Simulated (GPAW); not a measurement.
Write an ASE script for GPAW 26.7.0 that does the following.

- Task: relaxation of cell and atoms
- Functional: PBEsol
- Potentials or basis: PAW data sets generated in the run's folder for this functional
- Cutoff: 600 eV
- Basis: pw
- k mesh: 5 × 5 × 5
- Occupations: fermi-dirac, width 0.05 eV
- Spin: collinear spin, ferromagnetic start
- Starting moments: [0.0, 0.0, 0.0, 1.0] μB
- Maxiter: 150
- Optimizer: BFGS
- Fmax: 0.02 eV/Å
- Max steps: 60
- Convergence: density=1e-05 forces=0.0001

NiAu3:

```xyz
4
Lattice="4.0282 0.0000 0.0000 0.0000 4.0282 0.0000 0.0000 0.0000 4.0282" Properties=species:S:1:pos:R:3 pbc="T T T"
Au    2.0141    2.0141    0.0000
Au    0.0000    2.0141    2.0141
Au    2.0141    0.0000    2.0141
Ni    0.0000    0.0000    0.0000
```

The cell comes from a database or a generator and needn't be the stable form of this composition.

One way to write it, as run:

run.py

```python
from ase import Atoms
from ase.filters import FrechetCellFilter
from ase.io import write
from ase.optimize import BFGS
from gpaw import GPAW, PW, setup_paths

setup_paths.insert(0, '.')

atoms = Atoms(['Au', 'Au', 'Au', 'Ni'],
              cell=[[4.028168, 0.0, 0.0],
                    [0.0, 4.028168, 0.0],
                    [0.0, 0.0, 4.028168]],
              scaled_positions=[[0.5, 0.5, 0.0],
                                [0.0, 0.5, 0.5],
                                [0.5, 0.0, 0.5],
                                [0.0, 0.0, 0.0]],
              pbc=True)
atoms.set_initial_magnetic_moments([0.0, 0.0, 0.0, 1.0])

calc = GPAW(mode=PW(600),
            xc='PBEsol',
            kpts={'size': (5, 5, 5), 'gamma': True},
            occupations={'name': 'fermi-dirac', 'width': 0.05},
            nbands=45,
            convergence={'density': 1e-05, 'forces': 0.0001},
            maxiter=150,
            txt='gpaw.txt')
atoms.calc = calc
opt = BFGS(FrechetCellFilter(atoms), trajectory='relax.traj', logfile='-')
done = opt.run(fmax=0.02, steps=60)
calc.write('gs.gpw')
write('result.traj', atoms)
print('Converged:', done)
print('Cell:', atoms.cell.cellpar().round(4))
print('Volume:', round(atoms.get_volume(), 4))
print(atoms.get_scaled_positions().round(5))
```

Potentials or basis: PAW data sets generated in the run's folder for this functional, pw.

The run is started by

```bash
$ gpaw-setup -f PBEsol Au Ni
$ OMP_NUM_THREADS=1 python run.py
```

It gave:

| Quantity | Value |
| --- | --- |
| Relaxed volume | 15.64 Å³/atom |
| Relaxed cell | a = 3.970 Å, b = 3.970 Å, c = 3.970 Å, α = 90.00°, β = 90.00°, γ = 90.00° |
| Space group after relaxing (to 0.05 Å) | Pm-3m (No. 221) |
| Energy gained by relaxing | 16.5 meV/atom |
| Ionic steps | 4 |
| Pressure after relaxing | 0.0 GPa |
| Band gap on the k mesh | none (metal or under the smearing width) |
| Net moment | 0.00 μB per cell |

Caveat: with this Au data set, volumes or pressures lay over 1.5 % or 2 GPa off other programs in two to four cells of ten; each step starts from the last one's moments, so a moment once lost doesn't come back; the stock nickel data set gives pressures a few GPa off other programs; the real-space grid changes only in steps as the cell moves.

Run time: 2.8 min on 1 thread of Arm Neoverse V2, on a shared host, peak memory 0.24 GiB.
